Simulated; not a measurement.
# ZrO2: a frozen normal mode

The task, for ZrO2: trace the energy along mode 16.

Computed with an electronic-structure code (DFT r2SCAN, scalar-relativistic, plane waves, PAW, unless a step's input says otherwise).

1 further run of the same task is left out (set aside as unsound or not needed). Runs told in other sessions of the task aren't counted.

**1. Starting point**

It takes space group I4_1/amd (No. 141, tetragonal). The conventional cell has a = 4.013 Å, b = 4.013 Å, c = 10.696 Å, α = 90.00°, β = 90.00°, γ = 90.00°. Zr (site symmetry -4m2) is surrounded by 6 O at 2.07 to 2.15 Å. Around O (site symmetry 2mm) lie 3 Zr at 2.07 to 2.15 Å.

Structure file:

```cif
data_structure
_symmetry_space_group_name_H-M 'I4_1/amd:1'
_symmetry_Int_Tables_number 141
_cell_length_a 4.0134
_cell_length_b 4.0134
_cell_length_c 10.6960
_cell_angle_alpha 90.000
_cell_angle_beta 90.000
_cell_angle_gamma 90.000
_cell_volume 172.28
loop_
_atom_site_label
_atom_site_type_symbol
_atom_site_symmetry_multiplicity
_atom_site_Wyckoff_symbol
_atom_site_fract_x
_atom_site_fract_y
_atom_site_fract_z
_atom_site_occupancy
Zr1 Zr 4 a 0.00000 0.00000 0.00000 1
O1 O 8 e 0.50000 0.50000 0.29864 1
```

It goes back to an entry of the Materials Project, which need not be the stable form.

This cell was relaxed beforehand with the same method: volume 14.36 Å³/atom, gap on the mesh 4.49 eV.

**2. Zero of energy**

Reference values: F = -10676.1675 eV; pressure 0.02 GPa; largest force 0.000 eV/Å; gap on the mesh 4.49 eV. It was computed beforehand with the settings of the runs below.

**3. The scan: a frozen normal mode**

Mode 16 of the phonon run on this cell, counted from the lowest, is frozen in: each atom moves by x times its row below, so x is the largest displacement.

```
atom     ux     uy      uz
 Zr1  0.000  0.000   0.000
 Zr2  0.000  0.000   0.000
  O3  0.000  0.000   1.000
  O4  0.000  0.000  -1.000
  O5  0.000  0.000   1.000
  O6  0.000  0.000  -1.000
```

**4. x = -0.200 Å**

Input file input.yaml:

```yaml
crystal:
  lattice:
    - [-2.0066932752, 2.0066932752, 5.3479827087]
    - [2.0066932752, -2.0066932752, 5.3479827087]
    - [2.0066932752, 2.0066932752, -5.3479827087]
  atoms:
    - { symbol: Zr, position: [0.0, 0.0, 0.0] }
    - { symbol: Zr, position: [0.75, 0.25, 0.5] }
    - { symbol: O, position: [0.7799399421, 0.7799399421, 0.0] }
    - { symbol: O, position: [0.2200600579, 0.2200600579, 0.0] }
    - { symbol: O, position: [0.9326627791, 0.4326627791, 0.5] }
    - { symbol: O, position: [0.5673372209, 0.0673372209, 0.5] }
basis:
  ecutwfc: 500
kpoints:
  mp_grid: { grid: [8, 8, 8] }
hamiltonian:
  xc: r2scan
scf:
  occupations: { method: gaussian, width: 0.05 }
output:
  forces: true
  stress: true
  eigenvalues: true
```

Command:

```sh
> dft run input.yaml --threads 2 --pin off --max-ram 5120MiB --backend cpu --events-out ev --progress --plain --runs-dir out
```

**5. x = 0.150 Å**

Input file input.yaml:

```yaml
crystal:
  lattice:
    - [-2.0066932752, 2.0066932752, 5.3479827087]
    - [2.0066932752, -2.0066932752, 5.3479827087]
    - [2.0066932752, 2.0066932752, -5.3479827087]
  atoms:
    - { symbol: Zr, position: [0.0, 0.0, 0.0] }
    - { symbol: Zr, position: [0.75, 0.25, 0.5] }
    - { symbol: O, position: [0.812662561, 0.812662561, 0.0] }
    - { symbol: O, position: [0.187337439, 0.187337439, 0.0] }
    - { symbol: O, position: [0.965385398, 0.465385398, 0.5] }
    - { symbol: O, position: [0.534614602, 0.034614602, 0.5] }
basis:
  ecutwfc: 500
kpoints:
  mp_grid: { grid: [8, 8, 8] }
hamiltonian:
  xc: r2scan
scf:
  occupations: { method: gaussian, width: 0.05 }
output:
  forces: true
  stress: true
  eigenvalues: true
  write_density: true
  write_potential: true
  elf: true
  volumetric_format: npy
```

**6. x = -0.100 Å**

Input file input.yaml:

```yaml
crystal:
  lattice:
    - [-2.0066932752, 2.0066932752, 5.3479827087]
    - [2.0066932752, -2.0066932752, 5.3479827087]
    - [2.0066932752, 2.0066932752, -5.3479827087]
  atoms:
    - { symbol: Zr, position: [0.0, 0.0, 0.0] }
    - { symbol: Zr, position: [0.75, 0.25, 0.5] }
    - { symbol: O, position: [0.7892892618, 0.7892892618, 0.0] }
    - { symbol: O, position: [0.2107107382, 0.2107107382, 0.0] }
    - { symbol: O, position: [0.9420120988, 0.4420120988, 0.5] }
    - { symbol: O, position: [0.5579879012, 0.0579879012, 0.5] }
basis:
  ecutwfc: 500
kpoints:
  mp_grid: { grid: [8, 8, 8] }
hamiltonian:
  xc: r2scan
scf:
  occupations: { method: gaussian, width: 0.05 }
output:
  forces: true
  stress: true
  eigenvalues: true
```

**7. Point x = 0.050 Å**

Input file input.yaml:

```yaml
crystal:
  lattice:
    - [-2.0066932752, 2.0066932752, 5.3479827087]
    - [2.0066932752, -2.0066932752, 5.3479827087]
    - [2.0066932752, 2.0066932752, -5.3479827087]
  atoms:
    - { symbol: Zr, position: [0.0, 0.0, 0.0] }
    - { symbol: Zr, position: [0.75, 0.25, 0.5] }
    - { symbol: O, position: [0.8033132413, 0.8033132413, 0.0] }
    - { symbol: O, position: [0.1966867587, 0.1966867587, 0.0] }
    - { symbol: O, position: [0.9560360783, 0.4560360783, 0.5] }
    - { symbol: O, position: [0.5439639217, 0.0439639217, 0.5] }
basis:
  ecutwfc: 500
kpoints:
  mp_grid: { grid: [8, 8, 8] }
hamiltonian:
  xc: r2scan
scf:
  occupations: { method: gaussian, width: 0.05 }
output:
  forces: true
  stress: true
  eigenvalues: true
```

**8. x = 0.175 Å**

Input file input.yaml:

```yaml
crystal:
  lattice:
    - [-2.0066932752, 2.0066932752, 5.3479827087]
    - [2.0066932752, -2.0066932752, 5.3479827087]
    - [2.0066932752, 2.0066932752, -5.3479827087]
  atoms:
    - { symbol: Zr, position: [0.0, 0.0, 0.0] }
    - { symbol: Zr, position: [0.75, 0.25, 0.5] }
    - { symbol: O, position: [0.8149998909, 0.8149998909, 0.0] }
    - { symbol: O, position: [0.1850001091, 0.1850001091, 0.0] }
    - { symbol: O, position: [0.9677227279, 0.4677227279, 0.5] }
    - { symbol: O, position: [0.5322772721, 0.0322772721, 0.5] }
basis:
  ecutwfc: 500
kpoints:
  mp_grid: { grid: [8, 8, 8] }
hamiltonian:
  xc: r2scan
scf:
  occupations: { method: gaussian, width: 0.05 }
output:
  forces: true
  stress: true
  eigenvalues: true
```

**9. x = 0.125 Å**

Input file input.yaml:

```yaml
crystal:
  lattice:
    - [-2.0066932752, 2.0066932752, 5.3479827087]
    - [2.0066932752, -2.0066932752, 5.3479827087]
    - [2.0066932752, 2.0066932752, -5.3479827087]
  atoms:
    - { symbol: Zr, position: [0.0, 0.0, 0.0] }
    - { symbol: Zr, position: [0.75, 0.25, 0.5] }
    - { symbol: O, position: [0.8103252311, 0.8103252311, 0.0] }
    - { symbol: O, position: [0.1896747689, 0.1896747689, 0.0] }
    - { symbol: O, position: [0.9630480681, 0.4630480681, 0.5] }
    - { symbol: O, position: [0.5369519319, 0.0369519319, 0.5] }
basis:
  ecutwfc: 500
kpoints:
  mp_grid: { grid: [8, 8, 8] }
hamiltonian:
  xc: r2scan
scf:
  occupations: { method: gaussian, width: 0.05 }
output:
  forces: true
  stress: true
  eigenvalues: true
```

**10. At x = 0.075 Å**

Input file input.yaml:

```yaml
crystal:
  lattice:
    - [-2.0066932752, 2.0066932752, 5.3479827087]
    - [2.0066932752, -2.0066932752, 5.3479827087]
    - [2.0066932752, 2.0066932752, -5.3479827087]
  atoms:
    - { symbol: Zr, position: [0.0, 0.0, 0.0] }
    - { symbol: Zr, position: [0.75, 0.25, 0.5] }
    - { symbol: O, position: [0.8056505713, 0.8056505713, 0.0] }
    - { symbol: O, position: [0.1943494287, 0.1943494287, 0.0] }
    - { symbol: O, position: [0.9583734083, 0.4583734083, 0.5] }
    - { symbol: O, position: [0.5416265917, 0.0416265917, 0.5] }
basis:
  ecutwfc: 500
kpoints:
  mp_grid: { grid: [8, 8, 8] }
hamiltonian:
  xc: r2scan
scf:
  occupations: { method: gaussian, width: 0.05 }
output:
  forces: true
  stress: true
  eigenvalues: true
  write_density: true
  write_potential: true
  elf: true
  volumetric_format: npy
```

(Steps that only read results are left out.)

**Question.** What will these runs give? Wanted: harmonic wavenumber of the mode.

**Answer**, as computed:

| quantity | value |
| --- | --- |
| harmonic wavenumber of the mode | 540 cm⁻¹ |
| the same from the force at an amplitude of 0.050 Å | 541 cm⁻¹ |

The force at the smallest amplitude gives 541 cm⁻¹ against 540 cm⁻¹ from the phonon run, so the curve is close to a parabola there. The undisturbed cell stays the lowest of the sampled points. The gap on the mesh stays between 3.20 and 4.49 eV.

Run times: 7 of the runs behind this (r2SCAN single point; inputs of 6 atoms) took 13 to 27 s of wall time each (median 18 s), on 2 threads of Intel Xeon Platinum 8259CL (Skylake/Cascade Lake). The hosts were shared, so the times are rough. The program was a development build.
